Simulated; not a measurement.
# TePb: the cell at several levels of theory, part 4 of 4

Plane waves.

## (5) LDA: cell and atoms

It starts from the cell of step 2.

File input.yaml:

```yaml
crystal:
  lattice:
    - [0.0, 3.2860552957, 3.2860552957]
    - [3.2860552957, 0.0, 3.2860552957]
    - [3.2860552957, 3.2860552957, 0.0]
  atoms:
    - { symbol: Te, position: [0.5, 0.5, 0.5] }
    - { symbol: Pb, position: [0.0, 0.0, 0.0] }
kpoints:
  mp_grid: { grid: [6, 6, 6] }
hamiltonian:
  xc: lda
scf:
  occupations: { method: fermi_dirac, width: 0.02 }
relax:
  f_tol: 0.005
  cell: {}
```

On the command line:

```bash
> dft run input.yaml --threads 2 --pin off --max-ram 2211MiB --backend cpu --events-out ev --progress --plain --runs-dir out
```

What it wrote:

```text
Warning: RAYON_NUM_THREADS=2 ignored (pool sized by the plan → 2); use --threads N
Engine: dft, x86_64-unknown-linux-gnu
Pseudopotentials: kind: paw
Pseudopotential: Te, paw, valence charge 16, recommended cutoff 420 eV (normal), Te.paw
Pseudopotential: Pb, paw, valence charge 14, recommended cutoff 420 eV (normal), Pb.paw
Functional definition: SPW92
  exchange = slater_x
  correlation = pw_c
Crystal: 2 atoms, lattice volume = 70.967 Å³
Basis set: ecut = 420 eV, 1411 PW (Γ)
Bands: 19, of which v1, the nominal top of the filled ones, is band 15 counted from 1 (14 counted from 0)
Symmetry: 48 space group operations
Space group: Fm-3m (ITA 225), of the structure as read, at distance tolerance 4.1e-5 Å
k-points: 16 of 216
Non-local potential: Te, projectors of the file, l = 0: 2, l = 1: 2, l = 2: 2, l = 3: 2
Non-local potential: Pb, projectors of the file, l = 0: 2, l = 1: 2, l = 2: 2, l = 3: 2
PAW form: soft (Blöchl's): semilocal exchange-correlation on the pseudo side does not see the compensation charge
PAW frozen core: Te, regenerated for the run's functional, and the local potential with it (the file was generated under x = pbe(κ = 0.804, μ = 0.2195149727645171), c = pbe(β = 0.06672455060314922))
PAW frozen core: Pb, regenerated for the run's functional, and the local potential with it (the file was generated under x = pbe(κ = 0.804, μ = 0.2195149727645171), c = pbe(β = 0.06672455060314922))
PAW one-centre angular grid: Te, 590 points (default); XC on 64 Gauss nodes
PAW one-centre angular grid: Pb, 590 points (default); XC on 64 Gauss nodes
Initial density: superposition of atomic densities (neutral atoms: chi_scale 0, normalization atom), corrected by the library's trained network
Initial wavefunctions: pseudopotential atomic-orbital guess
Functional: x = slater, c = lda
SCF iter   1: F=—  HF=-18430.202753 eV  |F-HF|=—  |Δ(HF+E_count)|=         —  Δρ=4.18e-3  dr2=8.13e-3  ethr=1.77e-3  ⟨swp⟩=6.8  Hψ=1584  notcnv=0
preconditioner: auto → none  [insulator: Δε(μ)=0.726 eV  Ē_g=14.468 eV  σ=0.020 eV  W_gap=1.00  n_scr=14 (ndim 8)  ℏωp=19.7 eV  f_vac=0.019  D(μ)=0.00/eV (n_scr^D=0)  ε∞_Penn≈2.9]
SCF iter   2: F=—  HF=-18430.198009 eV  |F-HF|=—  |Δ(HF+E_count)|=   4.74e-3  Δρ=1.80e-3  dr2=1.23e-3  ethr=2.71e-5  ⟨swp⟩=2.9  Hψ=710  notcnv=0
SCF iter   3: F=—  HF=-18430.197825 eV  |F-HF|=—  |Δ(HF+E_count)|=   1.84e-4  Δρ=5.31e-4  dr2=3.82e-4  ethr=4.11e-6  ⟨swp⟩=2.0  Hψ=526  notcnv=0
SCF iter   4: F=—  HF=-18430.197716 eV  |F-HF|=—  |Δ(HF+E_count)|=   1.09e-4  Δρ=1.59e-4  dr2=1.14e-5  ethr=1.27e-6  ⟨swp⟩=2.4  Hψ=415  notcnv=0
SCF iter   5: F=—  HF=-18430.197718 eV  |F-HF|=—  |Δ(HF+E_count)|=   2.32e-6  Δρ=3.02e-5  dr2=7.31e-7  ethr=3.81e-8  ⟨swp⟩=2.4  Hψ=535  notcnv=0
SCF iter   6: F=-18430.197718 eV  HF=-18430.197718 eV  |F-HF|=2.38e-9  |Δ(HF+E_count)|=   3.94e-7  Δρ=6.28e-6  dr2=1.97e-8  ethr=3.33e-10  ⟨swp⟩=5.1  Hψ=1180  notcnv=0
SCF 1 converged in 6 iterations: F = -18430.197718 eV  dr2 = 1.97e-8
relax step   1: F+E_penalty+E_count = -18430.19771790 eV  Δ(F+E_penalty+E_count) = +0.000e0 eV  max|allowed force component| = 6.758e-29 eV/Å  Δτ_max = 0.0000 Å  P = -3.548 GPa  Ω = 70.967 Å³  (6 SCF iters, dr2 threshold 1.00e-7 eV, accepted)
Crystal: 2 atoms, lattice volume = 63.584 Å³
Basis set: ecut = 420 eV, 1243 PW (Γ)
Initial density: handed on by an earlier stage of this run
Initial wavefunctions: those handed on with the density
iter 1 solved again at ethr=9.78e-6 eV; its pass at ethr=3.10e-3 eV (dr2=2.93e-3 eV) is discarded
SCF iter   1: F=—  HF=-18430.267038 eV  |F-HF|=—  |Δ(HF+E_count)|=         —  Δρ=1.97e-3  dr2=2.77e-3  ethr=9.78e-6  ⟨swp⟩=2.5  Hψ=2207  notcnv=0
preconditioner: auto → none  [insulator: Δε(μ)=0.527 eV  Ē_g=14.838 eV  σ=0.020 eV  W_gap=1.00  n_scr=14 (ndim 8)  ℏωp=20.8 eV  f_vac=0.003  D(μ)=0.00/eV (n_scr^D=0)  ε∞_Penn≈3.0]
SCF iter   2: F=—  HF=-18430.266522 eV  |F-HF|=—  |Δ(HF+E_count)|=   5.16e-4  Δρ=8.76e-4  dr2=5.60e-4  ethr=9.25e-6  ⟨swp⟩=1.1  Hψ=305  notcnv=0
SCF iter   3: F=—  HF=-18430.266448 eV  |F-HF|=—  |Δ(HF+E_count)|=   7.45e-5  Δρ=7.29e-5  dr2=1.68e-6  ethr=1.87e-6  ⟨swp⟩=2.0  Hψ=346  notcnv=0
SCF iter   4: F=—  HF=-18430.266451 eV  |F-HF|=—  |Δ(HF+E_count)|=   2.96e-6  Δρ=3.51e-5  dr2=3.69e-7  ethr=5.60e-9  ⟨swp⟩=2.5  Hψ=552  notcnv=0
iter 5 did not close the SCF: its close was put off for the readings that it lacked (scf_convergence_deferred on its scf_iter line)
SCF iter   5: F=-18430.266451 eV  HF=-18430.266451 eV  |F-HF|=1.06e-8  |Δ(HF+E_count)|=   2.60e-8  Δρ=4.97e-6  dr2=1.09e-8  ethr=1.23e-9  ⟨swp⟩=2.0  Hψ=434  notcnv=0
SCF iter   6: F=-18430.266451 eV  HF=-18430.266451 eV  |F-HF|=1.35e-10  |Δ(HF+E_count)|=   5.61e-9  Δρ=6.31e-7  dr2=1.67e-10  ethr=3.62e-11  ⟨swp⟩=2.1  Hψ=1036  notcnv=0
SCF 2 converged in 6 iterations: F = -18430.266451 eV  dr2 = 1.67e-10
relax step   2: F+E_penalty+E_count = -18430.26645053 eV  Δ(F+E_penalty+E_count) = -6.873e-2 eV  max|allowed force component| = 3.169e-29 eV/Å  Δτ_max = 0.0000 Å  P = +1.111 GPa  Ω = 63.584 Å³  energy of the carried Pulay correction = +1.261e-3 eV  (6 SCF iters, dr2 threshold 2.00e-7 eV, accepted)
Crystal: 2 atoms, lattice volume = 65.201 Å³
iter 1 solved again at ethr=6.03e-7 eV; its pass at ethr=3.10e-3 eV (dr2=1.81e-4 eV) is discarded
SCF iter   1: F=—  HF=-18430.270747 eV  |F-HF|=—  |Δ(HF+E_count)|=         —  Δρ=4.77e-4  dr2=1.68e-4  ethr=6.03e-7  ⟨swp⟩=2.9  Hψ=2189  notcnv=0
preconditioner: auto → none  [insulator: Δε(μ)=0.578 eV  Ē_g=14.751 eV  σ=0.020 eV  W_gap=1.00  n_scr=14 (ndim 8)  ℏωp=20.6 eV  f_vac=0.011  D(μ)=0.00/eV (n_scr^D=0)  ε∞_Penn≈2.9]
SCF iter   2: F=—  HF=-18430.270720 eV  |F-HF|=—  |Δ(HF+E_count)|=   2.62e-5  Δρ=2.13e-4  dr2=3.38e-5  ethr=5.60e-7  ⟨swp⟩=1.0  Hψ=304  notcnv=0
SCF iter   3: F=—  HF=-18430.270717 eV  |F-HF|=—  |Δ(HF+E_count)|=   3.09e-6  Δρ=2.21e-5  dr2=6.19e-7  ethr=1.13e-7  ⟨swp⟩=2.0  Hψ=341  notcnv=0
iter 4 did not close the SCF: its close was put off for the readings that it lacked (scf_convergence_deferred on its scf_iter line)
SCF iter   4: F=-18430.270717 eV  HF=-18430.270717 eV  |F-HF|=5.21e-9  |Δ(HF+E_count)|=   1.30e-7  Δρ=1.02e-5  dr2=3.40e-8  ethr=2.06e-9  ⟨swp⟩=2.0  Hψ=464  notcnv=0
iter 5 did not close the SCF: its close was put off for the readings that it lacked (scf_convergence_deferred on its scf_iter line)
SCF iter   5: F=-18430.270717 eV  HF=-18430.270717 eV  |F-HF|=1.27e-10  |Δ(HF+E_count)|=  3.89e-10  Δρ=9.81e-7  dr2=4.65e-10  ethr=1.13e-10  ⟨swp⟩=2.4  Hψ=454  notcnv=0
SCF iter   6: F=-18430.270717 eV  HF=-18430.270717 eV  |F-HF|=3.64e-12  |Δ(HF+E_count)|=  2.55e-11  Δρ=9.63e-8  dr2=2.71e-12  ethr=1.55e-12  ⟨swp⟩=1.5  Hψ=781  notcnv=0
SCF 3 converged in 6 iterations: F = -18430.270717 eV  dr2 = 2.71e-12
relax step   3: F+E_penalty+E_count = -18430.27071709 eV  Δ(F+E_penalty+E_count) = -4.267e-3 eV  max|allowed force component| = 8.743e-30 eV/Å  Δτ_max = 0.0000 Å  P = -0.177 GPa  Ω = 65.201 Å³  energy of the carried Pulay correction = +9.645e-4 eV  (6 SCF iters, dr2 threshold 2.00e-7 eV, accepted)
Crystal: 2 atoms, lattice volume = 64.974 Å³
iter 1 solved again at ethr=6.51e-8 eV; its pass at ethr=3.10e-3 eV (dr2=1.95e-5 eV) is discarded
SCF iter   1: F=—  HF=-18430.270889 eV  |F-HF|=—  |Δ(HF+E_count)|=         —  Δρ=6.54e-5  dr2=3.14e-6  ethr=6.51e-8  ⟨swp⟩=3.0  Hψ=1984  notcnv=0
preconditioner: auto → none  [insulator: Δε(μ)=0.571 eV  Ē_g=14.763 eV  σ=0.020 eV  W_gap=1.00  n_scr=14 (ndim 8)  ℏωp=20.6 eV  f_vac=0.009  D(μ)=0.00/eV (n_scr^D=0)  ε∞_Penn≈2.9]
SCF iter   2: F=—  HF=-18430.270888 eV  |F-HF|=—  |Δ(HF+E_count)|=   5.18e-7  Δρ=2.94e-5  dr2=6.52e-7  ethr=1.05e-8  ⟨swp⟩=1.0  Hψ=304  notcnv=0
iter 3 did not close the SCF: its close was put off for the readings that it lacked (scf_convergence_deferred on its scf_iter line)
SCF iter   3: F=-18430.270888 eV  HF=-18430.270888 eV  |F-HF|=6.40e-10  |Δ(HF+E_count)|=   6.71e-8  Δρ=2.47e-6  dr2=2.24e-9  ethr=2.17e-9  ⟨swp⟩=2.0  Hψ=350  notcnv=0
iter 4 did not close the SCF: its close was put off for the readings that it lacked (scf_convergence_deferred on its scf_iter line)
SCF iter   4: F=-18430.270888 eV  HF=-18430.270888 eV  |F-HF|=2.40e-10  |Δ(HF+E_count)|=   1.47e-9  Δρ=1.40e-6  dr2=6.36e-10  ethr=7.46e-12  ⟨swp⟩=3.0  Hψ=569  notcnv=0
iter 5 did not close the SCF: its close was put off for the readings that it lacked (scf_convergence_deferred on its scf_iter line)
SCF iter   5: F=-18430.270888 eV  HF=-18430.270888 eV  |F-HF|=1.46e-11  |Δ(HF+E_count)|=  9.82e-11  Δρ=1.57e-7  dr2=1.03e-11  ethr=2.12e-12  ⟨swp⟩=2.0  Hψ=422  notcnv=0
SCF iter   6: F=-18430.270888 eV  HF=-18430.270888 eV  |F-HF|=0.00e0  |Δ(HF+E_count)|=  1.09e-11  Δρ=1.86e-8  dr2=1.62e-13  ethr=1.00e-12  ⟨swp⟩=1.2  Hψ=685  notcnv=0
SCF 4 converged in 6 iterations: F = -18430.270888 eV  dr2 = 1.62e-13
relax step   4: F+E_penalty+E_count = -18430.27088837 eV  Δ(F+E_penalty+E_count) = -1.713e-4 eV  max|allowed force component| = 9.516e-30 eV/Å  Δτ_max = 0.0000 Å  P = -0.007 GPa  Ω = 64.974 Å³  energy of the carried Pulay correction = +1.005e-3 eV  (6 SCF iters, dr2 threshold 7.82e-8 eV, accepted)
Initial wavefunctions: pseudopotential atomic-orbital guess (no wavefunctions were taken with the density)
iter 1 solved again at ethr=2.61e-7 eV; its pass at ethr=3.10e-3 eV (dr2=7.84e-5 eV) is discarded
SCF iter   1: F=—  HF=-18430.270016 eV  |F-HF|=—  |Δ(HF+E_count)|=         —  Δρ=9.95e-5  dr2=1.07e-6  ethr=2.61e-7  ⟨swp⟩=3.5  Hψ=2473  notcnv=0
SCF iter   2: F=—  HF=-18430.270017 eV  |F-HF|=—  |Δ(HF+E_count)|=   1.10e-6  Δρ=4.61e-5  dr2=2.14e-7  ethr=3.57e-9  ⟨swp⟩=2.0  Hψ=534  notcnv=0
SCF iter   3: F=—  HF=-18430.270017 eV  |F-HF|=—  |Δ(HF+E_count)|=   2.04e-9  Δρ=7.45e-6  dr2=6.68e-9  ethr=7.15e-10  ⟨swp⟩=2.1  Hψ=545  notcnv=0
SCF iter   4: F=—  HF=-18430.270017 eV  |F-HF|=—  |Δ(HF+E_count)|=  7.13e-10  Δρ=1.00e-6  dr2=2.86e-10  ethr=2.23e-11  ⟨swp⟩=2.4  Hψ=524  notcnv=0
iter 5 did not close the SCF: its close was put off for the readings that it lacked (scf_convergence_deferred on its scf_iter line)
SCF iter   5: F=-18430.270017 eV  HF=-18430.270017 eV  |F-HF|=3.64e-12  |Δ(HF+E_count)|=  1.09e-11  Δρ=1.29e-7  dr2=6.23e-12  ethr=1.00e-12  ⟨swp⟩=2.5  Hψ=453  notcnv=0
SCF iter   6: F=-18430.270017 eV  HF=-18430.270017 eV  |F-HF|=0.00e0  |Δ(HF+E_count)|=    0.00e0  Δρ=1.94e-8  dr2=9.95e-14  ethr=1.00e-12  ⟨swp⟩=4.8  Hψ=1343  notcnv=0
SCF 5 converged in 6 iterations: F = -18430.270017 eV  dr2 = 9.95e-14
relax step   5: F+E_penalty+E_count = -18430.27001707 eV  Δ(F+E_penalty+E_count) = +8.713e-4 eV  max|allowed force component| = 8.940e-30 eV/Å  Δτ_max = 0.0000 Å  P = -0.016 GPa  Ω = 64.974 Å³  stress off target by 1.63e-2 GPa  SCF on the basis re-selected at this cell (its energy is not comparable with the rows above)  (6 SCF iters)
basis re-selected at this cell: Δ(F+E_penalty+E_count) = +8.713e-4 eV, ΔP = -0.010 GPa vs the last step (what re-selecting the basis moved, of the pressure what is left beyond the Pulay correction that the steps carried, after the strain that the cell walked since its last selection, with what the two solves' SCF thresholds leave and, on support functions, any second-order correction that the steps lacked; it is no measure of the basis error at this ecutwfc). This SCF's stress stands 1.63e-2 GPa from its target on what of the cell is left free (relax.cell.stress_tol is 5.00e-2 GPa) and its largest allowed force component is 8.94e-30 eV/Å (relax.f_tol is 5.00e-3 eV/Å): within both
SCF converged after 6 iterations
Free energy (F): -18430.270017 eV
Harris-Foulkes:  -18430.270017 eV  (|F-HF|=0.00e0)
Internal energy: -18430.270017 eV  (E = F + TS)
E sigma→0 (E₀):  -18430.270017 eV
Entropy (-TS):   -0.000000 eV (-0.000 meV/atom)
Fermi energy:    9.245760 eV
--- Per-component energies (eV) ---
  E_band       = -310.528349
  E_kinetic    = 471.021730
  E_local      = -2339.993294  (includes V_loc(G=0)·N_el)
  E_nonlocal   = 49.436688
  E_hartree    = 1232.756080
  E_xc         = -343.909326
  E_vxc        = -239.472705  (∫ρ·V_xc dr)
  E_paw        = -14611.351529  (= ΣΔE_a)
  E_vpaw       = -717.032755  (= ΣTr[D̂ρ^β])
  E_aug_tail   = -0.000171  (compensation charges beyond the density's cutoff)
  E_ewald      = -2888.831143
  E_core_change = 0.600948  (= ΣΔE_core)
  E_smearing   = -0.000000  (= −TS)
  E_closure    = -0.000000  (closes the sum)
  Σ components = -18430.270017   (vs F -18430.270017, Δ=0.00e0)
--- Forces (eV/Å), atoms counted from 1 ---
  atom   1  Te     0.00000000    -0.00000000    -0.00000000
  atom   2  Pb    -0.00000000     0.00000000    -0.00000000
  max |Σ_I F_I| component: 1.58e-29 eV/Å
--- Stress (GPa, compression-positive) ---
       -0.016339      -0.000000      -0.000000
       -0.000000      -0.016339      -0.000000
       -0.000000       0.000000      -0.016339
  P = ⅓ Tr σ = -0.0163 GPa (-0.163 kbar)
--- Relaxed structure (4 steps of the walk, 4 accepted, 1 SCFs on fresh bases) ---
  F+E_penalty+E_count = -18430.27001707 eV   max|allowed force component| = 8.940e-30 eV/Å   (the final SCF, on the basis selected at the relaxed cell)
  cell:  # Å, volume = 64.9745 Å³
    - [-9.55382256167923e-34, 3.1908344110715268, 3.1908344110715268]
    - [3.1908344110715268, -6.560291492353071e-34, 3.1908344110715268]
    - [3.1908344110715268, 3.1908344110715268, -8.088903102221748e-34]
  atoms:
    - { symbol: Te, position: [0.5, 0.5, 0.5] }
    - { symbol: Pb, position: [4.493370189568804e-34, -5.665553717281796e-34, -9.768196064288188e-35] }
```

It took 2.6 s on 2 threads of Intel Xeon 6975P-C (Granite Rapids), shared host; peak memory 0.39 GiB.

The path of the relaxation:

| step | energy change (meV/atom) | largest force (eV/Å) | pressure (GPa) | volume (Å³/atom) |
| --- | --- | --- | --- | --- |
| 1 | 0.0 | 0.0000 | -3.55 | 35.483 |
| 2 | -34.4 | 0.0000 | 1.11 | 31.792 |
| 3 | -36.5 | 0.0000 | -0.18 | 32.601 |
| 4 | -36.6 | 0.0000 | -0.01 | 32.487 |
| 5 | -36.1 | 0.0000 | -0.02 | 32.487 |

Step 5 solves the same cell on a plane-wave basis chosen anew, so the energy can jump there without a move.

The table lists every geometry solved, with passes on a fresh basis, whose energies don't compare exactly with the rows above.

```
                       before   after   change
                a (Å)   6.572   6.382  -2.90 %
     volume (Å³/atom)  35.483  32.487  -8.44 %
shortest distance (Å)   3.286   3.191  -2.90 %
          space group   Fm-3m   Fm-3m     same
```

## (6) Relaxation with HSE06

The cell of step 3 is the starting point.

File input.yaml:

```yaml
crystal:
  lattice:
    - [0.0, 3.2678555438, 3.2678555438]
    - [3.2678555438, 0.0, 3.2678555438]
    - [3.2678555438, 3.2678555438, 0.0]
  atoms:
    - { symbol: Te, position: [0.5, 0.5, 0.5] }
    - { symbol: Pb, position: [0.0, 0.0, 0.0] }
kpoints:
  mp_grid: { grid: [4, 4, 4] }
hamiltonian:
  xc: hse06
scf:
  occupations: { method: fermi_dirac, width: 0.02 }
relax:
  f_tol: 0.005
  cell: {}
```

On the command line:

```bash
> dft run input.yaml --threads 2 --pin off --max-ram 2211MiB --backend cpu --events-out ev --progress --plain --runs-dir out
```

What it wrote, shortened:

```text
Warning: RAYON_NUM_THREADS=2 ignored (pool sized by the plan → 2); use --threads N
[...]
[... 3 set-up lines as earlier in the session ...]
Functional definition: HSE06
[...]
Crystal: 2 atoms, lattice volume = 69.794 Å³
[...]
  F+E_penalty+E_count = -18895.29500326 eV   max|allowed force component| = 2.334e-30 eV/Å   (the final SCF, on the basis selected at the relaxed cell)
  cell:  # Å, volume = 69.2489 Å³
    - [-1.019074406579118e-34, 3.2593249679637806, 3.2593249679637806]
    - [3.2593249679637806, -2.5476860164477985e-35, 3.2593249679637806]
    - [3.2593249679637806, 3.2593249679637806, -2.5476860164477985e-35]
  atoms:
    - { symbol: Te, position: [0.5, 0.5, 0.5] }
    - { symbol: Pb, position: [1.3506072703405157e-35, -1.5961722285848348e-35, -1.5961722285851695e-35] }
```

It took 34 s on 2 threads of Intel Xeon 6975P-C (Granite Rapids), shared host; peak memory 0.96 GiB.

Ionic steps:

| step | energy change (meV/atom) | largest force (eV/Å) | pressure (GPa) | volume (Å³/atom) |
| --- | --- | --- | --- | --- |
| 1 | 0.0 | 0.0000 | -0.33 | 34.897 |
| 2 | -0.3 | 0.0000 | 0.09 | 34.554 |
| 3 | -0.3 | 0.0000 | 0.00 | 34.624 |
| 4 | -0.3 | 0.0000 | 0.00 | 34.624 |

Step 4 solves the same cell on a plane-wave basis chosen anew, so the energy can jump there without a move.

The table lists every geometry solved, with passes on a fresh basis, whose energies don't compare exactly with the rows above.

|  | before | after | change |
| --- | --- | --- | --- |
| a (Å) | 6.536 | 6.519 | -0.26 % |
| volume (Å³/atom) | 34.897 | 34.624 | -0.78 % |
| shortest distance (Å) | 3.268 | 3.259 | -0.26 % |
| space group | Fm-3m | Fm-3m | same |

## (7) All levels compared

What follows sums up all 4 parts.

| level | a (Å) | volume (Å³/atom) | space group | SCF geometries |
| --- | --- | --- | --- | --- |
| PBE | 6.572 | 35.483 | Fm-3m | 4 |
| r2SCAN | 6.536 | 34.897 | Fm-3m | 4 |
| PBEsol | 6.444 | 33.442 | Fm-3m | 5 |
| LDA | 6.382 | 32.487 | Fm-3m | 5 |
| HSE06 | 6.519 | 34.624 | Fm-3m | 4 |

From the start to the first minimum the volume moved by +5.2 %. The volume runs from LDA (least) to PBE (most), a spread of 9.2 %, or 3.0 % in length if all axes shared it alike. A measured a is 6.4494 Å (200 K; “Correlated local dipoles in PbTe”, 2017, arxiv:1709.02863); the misses are PBE +1.9 %, r2SCAN +1.3 %, PBEsol -0.1 %, LDA -1.1 %, HSE06 +1.1 %. 4 values of this kind are on record (6.442 to 6.4626 Å); this one was drawn at random. The calculation is for a static lattice, without the thermal expansion and zero-point motion that a deposited cell holds. The meshes differ: PBE 6×6×6, r2SCAN 6×6×6, PBEsol 6×6×6, LDA 6×6×6, HSE06 4×4×4.
